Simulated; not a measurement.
# Ta2Si(101) (I4/mcm bulk, slab 8 Å thick) with one adsorbed Cl per surface cell: simulated STM, part 3 of 4

The task: relax Ta2Si(101) (I4/mcm bulk, slab 8 Å thick) with one adsorbed Cl per surface cell and compute the vacuum tail of its states by energy, as an STM tip samples it, and see how charge moves on adsorption.

DFT PBE, scalar-relativistic, plane waves, PAW. Earlier steps stand in the parts before.

## (4) STM images

Simulated STM (Tersoff–Hamann, s-wave tip, no tip–sample forces).

Images at several biases, each described by its contrast.

```json
{"bias": "−1.00 V", "height (Å)": "2.5", "bright/dark": "41", "brightest over": "adsorbate, off its atoms' centres"}
{"bias": "−0.50 V", "height (Å)": "2.5", "bright/dark": "38", "brightest over": "adsorbate, off its atoms' centres"}
{"bias": "−0.25 V", "height (Å)": "2.5", "bright/dark": "45", "brightest over": "adsorbed Cl atom"}
{"bias": "+0.25 V", "height (Å)": "2.5", "bright/dark": "40", "brightest over": "adsorbate, off its atoms' centres"}
{"bias": "+0.50 V", "height (Å)": "2.5", "bright/dark": "33", "brightest over": "adsorbate, off its atoms' centres"}
{"bias": "+1.50 V", "height (Å)": "2.5", "bright/dark": "11", "brightest over": "adsorbate, off its atoms' centres"}
```

The slab has states at the Fermi level, though not all of them need reach the top face. Its work function (top face) is 5.31 eV.

Constant-current image at a set point of 2.3 × 10⁻⁷ e/Å³, bias −0.25 V (filled states), over one surface cell. Columns run along a, rows up along b; exposed atoms at Cl (0.17, 0.34), Si (0.89, 0.90), Ta (0.43, 0.76), Ta (0.56, 0.24), Si (0.10, 0.10), Ta (0.96, 0.64).

Ten even steps from ' ' (0.00 Å) to '@' (1.13 Å):
```
====++++++++++====----::::..      ....----==
==++++++++++====----::::....      ..::----==
++++**++++++++==----::....      ....::====++
************++++==--::....      ..::--==++++
##############**++==--::..    ..::--==++**##
##%%%%%%%%######++++==--::..  ..::--==****##
%%%%@@@@@@@@%%%%##**++==--::..::--==++**##%%
%%@@@@@@@@@@@@%%##****++==--..::--==++####%%
@@@@@@@@@@@@@@@@%%####**++==::::--==++####%%
%%@@@@@@@@@@@@@@%%####**++==::::--==++####%%
%%@@@@@@@@@@@@@@%%%%##**++==--::----==**####
%%%%@@@@@@@@@@@@%%%%##**++++--::::--==****##
####%%%%%%%%%%%%%%####**++==--::::::--++****
**####%%%%%%%%%%####****++==--::::::--==++**
++****##########****++++==--::::..::::====++
++++**************++++====--::......::--==++
==++++++++++++++++====----::..........----==
==++++++++++++++====----::::      ....----==
```

The brightest spots lie over the adsorbate, off its atoms' centres; the darkest points are over hollow sites. The corrugation is 1.1 Å at a mean tip height of 3.4 Å.

Constant-current image at a set point of 1.9 × 10⁻⁸ e/Å³, bias +0.25 V (empty states), over one surface cell. Columns run along a, rows up along b; exposed atoms at Cl (0.17, 0.34), Si (0.89, 0.90), Ta (0.43, 0.76), Ta (0.56, 0.24), Si (0.10, 0.10), Ta (0.96, 0.64).

Ten even steps from ' ' (0.86 pm) to '@' (81.77 pm):
```
************++++----::..        ..::--==++++
************++++----::..        ..::--==++++
**######****++++==--::....    ..::--==++****
##########****++==--::....  ..::::--==++****
%%%%%%%%######**++==--::::..::::--==++**####
%%%%%%%%%%%%####++==----::::::--====++####%%
@@@@@@@@@@%%%%##**++==----::::--==++**##%%%%
@@@@@@@@@@@@%%%%****++==--::----==++**##%%@@
@@@@@@@@@@@@@@%%##**++==--------==++**%%%%@@
@@@@@@@@@@@@@@%%##**++==--------==++**%%%%@@
@@@@@@@@@@@@@@%%##**++==----::--==++**##%%%%
@@@@@@@@@@@@%%%%##**++==--::::----==++##%%%%
%%%%@@@@%%%%%%##**++==----::..::--==++**##%%
%%%%%%%%%%%%####**++==--::....::::--==**####
####%%%%######**++==--::....  ..::--==++**##
############****++==--::..      ..::--++****
****####******++==--::..        ..::--==++**
************++++==--::..        ..::--==++++
```

The brightest spots lie over the adsorbate, off its atoms' centres; the darkest points are over points between Ta and Si atoms (bridge). The corrugation is 82 pm at a mean tip height of 4.4 Å.

## (5) More from the same densities

Decay of the current with height.

Near 4 Å the plane average falls as exp(−2.68 z/Å), a factor of 15 per ångström, which gives an apparent barrier of 6.8 eV (0.952 eV Å² times the slope squared). The vacuum level lies 5.31 eV above zero bias.

Shares of each window's states by atomic plane (%), top plane first:

```
  window (eV)  states  1 Cl  2 Ta2Si  3 Ta2Si  4 Ta2Si  5 Ta2Si  6 Ta2Si
     -2 to -1   13.28     2       20       19       18       19       22
   -1 to -0.5    5.42     2       25       15       13       15       30
-0.5 to -0.25    2.51     2       21       14       15       15       33
  -0.25 to +0    2.75     2       20       16       15       15       31
  +0 to +0.25    3.10     2       19       16       17       15       31
+0.25 to +0.5    2.50     4       22       16       17       15       26
   +0.5 to +1    5.85     3       19       15       16       15       32
   +1 to +1.5    6.61     4       22       15       13       14       32
```

## (6) Slab and adsorbate together, for the difference

The input, input.yaml:

```yaml
crystal:
  lattice:
    - [5.0435429, 0.0, 0.0]
    - [1.26275619, 4.88290608, 0.0]
    - [0.0, 0.0, 28.5914893562]
  atoms:
    - { symbol: Ta, position: [0.2342478, 0.56143422, 0.314778985] }
    - { symbol: Si, position: [0.69964408, 0.69964408, 0.326589599] }
    - { symbol: Ta, position: [0.83785394, 0.16504036, 0.338400213] }
    - { symbol: Ta, position: [0.36119694, 0.03401052, 0.3831220781] }
    - { symbol: Si, position: [0.4994068, 0.4994068, 0.394932692] }
    - { symbol: Ta, position: [0.96480307, 0.63761665, 0.406743306] }
    - { symbol: Ta, position: [0.83377324, 0.16095966, 0.4514651711] }
    - { symbol: Si, position: [0.2989096496, 0.3007556307, 0.4639268579] }
    - { symbol: Ta, position: [0.4404591791, 0.765827265, 0.4754728038] }
    - { symbol: Ta, position: [0.9599157512, 0.6373509761, 0.519889167] }
    - { symbol: Si, position: [0.0978525265, 0.0995599125, 0.532884056] }
    - { symbol: Ta, position: [0.5639781512, 0.2424070612, 0.5452863399] }
    - { symbol: Ta, position: [0.4346348755, 0.7551369305, 0.5865970468] }
    - { symbol: Si, position: [0.8937195388, 0.9040889583, 0.6047069336] }
    - { symbol: Ta, position: [0.0637849516, 0.3754591937, 0.6120357986] }
    - { symbol: Cl, position: [0.1734129623, 0.3369936385, 0.6905463501] }
basis:
  ecutwfc: 420.0
  fft_grid_basis: typed
kpoints:
  mp_grid: { grid: [5, 5, 1] }
hamiltonian:
  xc: pbe
  pseudopotentials: { kind: paw }
scf:
  occupations: { method: gaussian, width: 0.1 }
output:
  forces: true
  eigenvalues: true
  write_density: true
  volumetric_format: npy
  bader: true
efield:
  axis: 3
  dipole_correction: true
  ramp_width: 0.04
checkpoint:
  read: start.run
  write: ck
  compress: false
  write_wavefunctions: false
  write_every: 100000
```

Launch:

```console
> dft run input.yaml --threads 4 --pin off --max-ram 8847MiB --backend cpu --events-out ev --progress --plain --runs-dir out
```

The log of the run:

```text
Warning: checkpoint.read: spin treatment differs: saved collinear, current unpolarized; the saved charge density seeds this run and the saved magnetisation is not carried: this deck is unpolarised; the saved density holds an absolute magnetisation of 5.9e-5 μB; saved orbitals and DFT+U occupations are not carried; the saved PAW projector densities are carried summed over spin
Warning: RAYON_NUM_THREADS=4 ignored (pool sized by the plan → 4); use --threads N
Engine: dft, x86_64-unknown-linux-gnu
Pseudopotentials: kind: paw
Pseudopotential: Ta, paw, valence charge 13, recommended cutoff 420 eV (normal), Ta.paw
Pseudopotential: Si, paw, valence charge 4, recommended cutoff 420 eV (normal), Si.paw
Pseudopotential: Cl, paw, valence charge 7, recommended cutoff 420 eV (normal), Cl.paw
Functional definition: PBE
  parameter kappa = 0.804
  parameter beta = 0.06672455060314922
  exchange = pbe_x(kappa = kappa, mu = beta*pi^2/3)
  correlation = pbe_c(beta = beta)
Crystal: 16 atoms, lattice volume = 704.127 Å³
Basis set: ecut = 420 eV, 13865 PW (Γ), exchange–correlation on 72×72×384 points (8 copies of the dense FFT grid, shifted against one another)
Bands: 95, of which v1, the nominal top of the filled ones, is band 79 counted from 1 (78 counted from 0)
Symmetry: 1 space group operations
Space group: P1 (ITA 1), of the structure as read, at distance tolerance 8.9e-5 Å
k-points: 13 of 25 (time reversal used)
Non-local potential: Ta, projectors of the file, l = 0: 3, l = 1: 2, l = 2: 2, l = 3: 1
Non-local potential: Si, projectors of the file, l = 0: 2, l = 1: 2, l = 2: 2
Non-local potential: Cl, projectors of the file, l = 0: 2, l = 1: 2, l = 2: 2
PAW form: soft (Blöchl's): semilocal exchange-correlation on the pseudo side does not see the compensation charge
PAW one-centre angular grid: Ta, 590 points (default); XC on 64 Gauss nodes
PAW one-centre angular grid: Si, 110 points (default); XC on 64 Gauss nodes
PAW one-centre angular grid: Cl, 110 points (default); XC on 64 Gauss nodes
Initial density: read from a saved state, or passed on in memory by an earlier SCF of this step, an earlier step, the calling program or the single point that the run made first
Initial wavefunctions: pseudopotential atomic-orbital guess
Functional: x = pbe(κ = 0.804, μ = 0.2195149727645171), c = pbe(β = 0.06672455060314922)
iter 1 solved again at ethr=4.47e-6 eV; its pass at ethr=3.10e-3 eV (dr2=7.02e-3 eV) is discarded
SCF iter   1: F=—  HF=-103583.905330 eV  |F-HF|=—  |Δ(HF+E_count)|=         —  Δρ=2.93e-6  dr2=8.03e-8  ethr=4.47e-6  p=-0.212 e·Å  D=-5.45e-2 V/Å  ΔV_dip=1.56 eV  dr2_dipole=1.07e-10  V_vac-E_F(+/−)=5.32/3.76 eV  ⟨swp⟩=3.4  Hψ=9226  notcnv=0
efield: sawtooth ramp at fractional position 0.9800 (handed on by an earlier solve), width 0.0400; the density the first Hamiltonian is built on has a dipole p = -0.212 e·Å; the dipole correction subtracts the counter field D = -5.45e-2 V/Å, which shifts the + side's vacuum level by +1.56 eV against the − side's; the planar-averaged density in the ramp window peaks in size at 1.3e-6 e/Å³
eigensolver tolerance schedule: the retry pair's looser diagonalisation over-reported the residual by 87493.46 of it (diagonalisation noise at an unbounded share of the residual, at the tolerance the schedule requests for it); recorded, not acted on — ethr = c·dr2/N_el stays at c = 1.0e-1
preconditioner: auto → LDOS  [metal: Δε(μ)=0.028 eV  Ē_g=5.232 eV  σ=0.100 eV  W_gap=0.16  n_scr=114 (ndim 8)  ℏωp=12.3 eV  f_vac=0.549  D(μ)=12.29/eV (n_scr^D=74)  β→1.0]
SCF iter   2: F=—  HF=-103583.905826 eV  |F-HF|=—  |Δ(HF+E_count)|=   4.96e-4  Δρ=3.66e-6  dr2=1.44e-7  ethr=5.11e-11  p=-0.212 e·Å  D=-5.45e-2 V/Å  ΔV_dip=1.56 eV  dr2_dipole=2.92e-9  V_vac-E_F(+/−)=5.32/3.76 eV  ⟨swp⟩=18.5  Hψ=9168  notcnv=0
SCF iter   3: F=-103583.905826 eV  HF=-103583.905826 eV  |F-HF|=1.01e-8  |Δ(HF+E_count)|=   4.66e-9  Δρ=1.55e-6  dr2=2.04e-8  ethr=5.11e-11  p=-0.212 e·Å  D=-5.45e-2 V/Å  ΔV_dip=1.56 eV  dr2_dipole=1.96e-10  V_vac-E_F(+/−)=5.32/3.76 eV  ⟨swp⟩=3.0  Hψ=4796  notcnv=0
SCF 1 converged in 3 iterations: F = -103583.905826 eV  dr2 = 2.04e-8
SCF converged after 3 iterations
Free energy (F): -103583.905826 eV
Harris-Foulkes:  -103583.905826 eV  (|F-HF|=1.01e-8)
Internal energy: -103583.844400 eV  (E = F + TS)
E sigma→0 (E₀):  -103583.875113 eV
Entropy (-TS):   -0.061426 eV (-3.839 meV/atom)
Fermi energy:    3.343504 eV
Dipole field:    D = -0.054485 V/Å  (p = -0.212015 e·Å, saw-weighted, corrected)
Work function:   Φ+ = 5.3188 eV   Φ− = 3.7610 eV
Levels:          The Fermi level and band energies are counted from a zero that moves with the ramp; work functions are not
--- Per-component energies (eV) ---
  E_band       = -3190.072591
  E_kinetic    = 4018.843714
  E_local      = -178713.539123  (includes V_loc(G=0)·N_el)
  E_nonlocal   = 298.299497
  E_hartree    = 87372.743955
  E_xc         = -2567.438392
  E_vxc        = -2395.651680  (∫ρ·V_xc dr)
  E_paw        = -87187.530807  (= ΣΔE_a)
  E_vpaw       = -1137.048068  (= ΣTr[D̂ρ^β])
  E_aug_tail   = 0.001596  (compensation charges beyond the density's cutoff)
  E_efield     = 0.005776  (sawtooth field / dipole correction)
  E_vefield    = -6.429573  (∫n·V_field dr)
  E_ewald      = 73194.769385
  E_smearing   = -0.061426  (= −TS)
  E_closure    = -0.000000  (closes the sum)
  Σ components = -103583.905826   (vs F -103583.905826, Δ=0.00e0)
--- Forces (eV/Å), atoms counted from 1 ---
  atom   1  Ta    -0.55656373    -0.15966211     2.11055107
  atom   2  Si     0.16178621     0.07525124    -1.32637914
  atom   3  Ta     0.31440594     0.14240373     0.40822738
  atom   4  Ta    -0.37189177     0.33062444    -0.72744187
  atom   5  Si     0.09827907    -0.13164619    -0.33853290
  atom   6  Ta     0.28859728    -0.01866418    -0.23624515
  atom   7  Ta     0.06183729    -0.24439823     0.11117418
  atom   8  Si     0.00128377     0.00095072    -0.00286540
  atom   9  Ta     0.00093156    -0.00246990     0.00352389
  atom  10  Ta    -0.00415869     0.00664272     0.00625005
  atom  11  Si     0.00027740    -0.00218466     0.00567491
  atom  12  Ta     0.00426058    -0.00721351    -0.00678620
  atom  13  Ta     0.00215342     0.01270440     0.00815955
  atom  14  Si     0.00061819     0.02720219    -0.01435735
  atom  15  Ta    -0.00395852    -0.02886504     0.00472161
  atom  16  Cl     0.00214511    -0.00067785    -0.00561930
  max |Σ_I F_I| component: 5.53e-5 eV/Å
--- Band table (eV; the first three rows and the last of 13) ---
  k-point 0: bands = ["-64.8885", "-64.8876", "-64.5949", "-64.5528", "-64.4358", "-64.4135", "-64.3653", "-64.3584", "-64.3549", "-64.3238", "-31.5977", "-31.5792", "-31.3933", "-31.3286", "-31.3232", "-31.3146", "-31.2636", "-31.2288", "-31.2171", "-31.1812", "-31.1621", "-31.1348", "-31.0850", "-31.0720", "-31.0537", "-31.0358", "-31.0226", "-31.0068", "-30.9956", "-30.9471", "-30.9274", "-30.9112", "-30.8532", "-30.7781", "-30.7619", "-30.6514", "-30.5938", "-30.5777", "-30.5738", "-30.5283", "-12.1592", "-8.2148", "-7.1856", "-5.9018", "-4.6553", "-3.9954", "-1.7668", "-1.6681", "-1.5015", "-1.1102", "-0.9638", "-0.8488", "-0.7287", "-0.5032", "-0.2889", "-0.2439", "-0.1603", "0.1616", "0.3570", "0.4065", "0.6928", "0.9381", "1.0028", "1.0713", "1.0843", "1.1293", "1.2667", "1.3474", "1.3807", "1.7108", "1.7244", "2.0722", "2.2311", "2.3517", "2.5584", "2.8909", "3.0144", "3.3709", "3.4202", "3.7536", "3.8625", "4.0120", "4.2821", "4.5709", "4.6980", "4.8151", "4.8854", "5.0189", "5.0808", "5.1988", "5.3805", "5.5315", "5.5481", "5.5916", "5.8512"]
  k-point 1: bands = ["-64.8885", "-64.8876", "-64.5941", "-64.5527", "-64.4336", "-64.4131", "-64.3654", "-64.3602", "-64.3556", "-64.3249", "-31.6011", "-31.5797", "-31.3842", "-31.3341", "-31.3199", "-31.3070", "-31.2916", "-31.2266", "-31.2063", "-31.1712", "-31.1502", "-31.1238", "-31.0902", "-31.0733", "-31.0544", "-31.0418", "-31.0237", "-31.0033", "-30.9871", "-30.9510", "-30.9369", "-30.9155", "-30.8268", "-30.7769", "-30.7471", "-30.6644", "-30.5996", "-30.5907", "-30.5795", "-30.5481", "-12.1560", "-7.9755", "-7.0094", "-5.8193", "-4.6385", "-3.8663", "-2.4984", "-1.9355", "-1.6342", "-1.2569", "-1.1519", "-0.8580", "-0.5462", "-0.4118", "-0.2999", "-0.2391", "0.0105", "0.1617", "0.2506", "0.5479", "0.7082", "0.8319", "0.9652", "1.0770", "1.1377", "1.1894", "1.2698", "1.3267", "1.4139", "1.5223", "1.7964", "1.9481", "2.0459", "2.3994", "2.6892", "2.9325", "3.0986", "3.2527", "3.3725", "3.6888", "3.7590", "4.0583", "4.1654", "4.2548", "4.4773", "4.5754", "4.7774", "4.9670", "5.1441", "5.3062", "5.4558", "5.5983", "5.7088", "5.7830", "5.9556"]
  k-point 2: bands = ["-64.8884", "-64.8875", "-64.5929", "-64.5527", "-64.4300", "-64.4120", "-64.3670", "-64.3625", "-64.3562", "-64.3266", "-31.6064", "-31.5802", "-31.3794", "-31.3354", "-31.3212", "-31.3072", "-31.2888", "-31.2311", "-31.2107", "-31.1550", "-31.1425", "-31.1048", "-31.0850", "-31.0654", "-31.0609", "-31.0433", "-31.0190", "-31.0055", "-30.9846", "-30.9522", "-30.9364", "-30.9244", "-30.7998", "-30.7704", "-30.7201", "-30.6800", "-30.6486", "-30.5966", "-30.5840", "-30.5766", "-12.1510", "-7.4389", "-6.7255", "-5.7637", "-4.6501", "-3.6645", "-3.2511", "-2.3305", "-1.6373", "-1.4833", "-1.2185", "-0.8398", "-0.6234", "-0.5906", "-0.4337", "-0.2746", "-0.2114", "-0.0353", "0.1451", "0.4118", "0.5012", "0.8024", "0.9675", "1.0596", "1.2109", "1.3099", "1.4095", "1.4576", "1.5477", "1.6570", "1.8436", "1.9988", "2.2048", "2.3617", "2.5083", "2.7256", "3.0046", "3.1164", "3.2881", "3.6524", "3.7289", "3.9748", "4.2014", "4.2570", "4.4190", "4.6564", "4.8526", "5.0926", "5.1250", "5.2205", "5.4583", "5.6193", "5.8057", "5.9790", "6.1666"]
  k-point 12: bands = ["-64.8883", "-64.8874", "-64.5941", "-64.5508", "-64.4234", "-64.4166", "-64.3660", "-64.3628", "-64.3610", "-64.3253", "-31.6022", "-31.5881", "-31.3931", "-31.3327", "-31.3220", "-31.2981", "-31.2894", "-31.2552", "-31.1854", "-31.1674", "-31.1497", "-31.1150", "-31.0909", "-31.0706", "-31.0574", "-31.0358", "-31.0126", "-30.9955", "-30.9713", "-30.9434", "-30.9301", "-30.9011", "-30.8004", "-30.7865", "-30.7252", "-30.6929", "-30.6583", "-30.6010", "-30.5970", "-30.5506", "-12.1491", "-7.1684", "-6.5898", "-5.7287", "-4.6698", "-3.5039", "-3.1250", "-2.3344", "-2.0611", "-1.8401", "-1.5212", "-1.0085", "-0.8724", "-0.5104", "-0.4529", "-0.2994", "-0.0986", "0.0932", "0.2203", "0.4608", "0.7386", "0.8738", "0.9752", "1.1213", "1.1752", "1.2939", "1.3171", "1.4639", "1.5533", "1.6533", "1.7158", "2.0932", "2.2620", "2.3606", "2.4732", "2.7674", "2.9715", "3.1518", "3.3247", "3.5110", "3.7217", "3.9692", "4.0506", "4.2099", "4.4622", "4.5363", "4.8201", "4.9820", "5.1077", "5.2074", "5.3572", "5.5340", "5.6860", "5.9606", "6.0744"]
--- Bader charges: 16 sites ---
  site symbol  charge [e]  shift [e]
     0     Ta      0.4875     0.0017
     1     Si     -1.1183     0.0035
     2     Ta      0.4521     0.0017
     3     Ta      0.6590     0.0015
     4     Si     -1.1484     0.0027
     5     Ta      0.6676     0.0013
     6     Ta      0.6073     0.0012
     7     Si     -1.2164     0.0024
     8     Ta      0.6109     0.0012
     9     Ta      0.6308     0.0011
    10     Si     -1.2257     0.0025
    11     Ta      0.6509     0.0012
    12     Ta      0.5193     0.0012
    13     Si     -0.9583     0.0024
    14     Ta      0.9382     0.0019
    15     Cl     -0.5564     0.0004
  estimated error of the sums over rays = 8.9e-4 e
```

It took 39 s on 4 threads of AMD EPYC 9R45 (Zen 5), shared host; peak memory 1.9 GiB.

This gives work function 5.32 eV (top face), 3.76 eV (bottom face); dipole along +c -0.212 e·Å per cell.

[end of part 3 of 4]
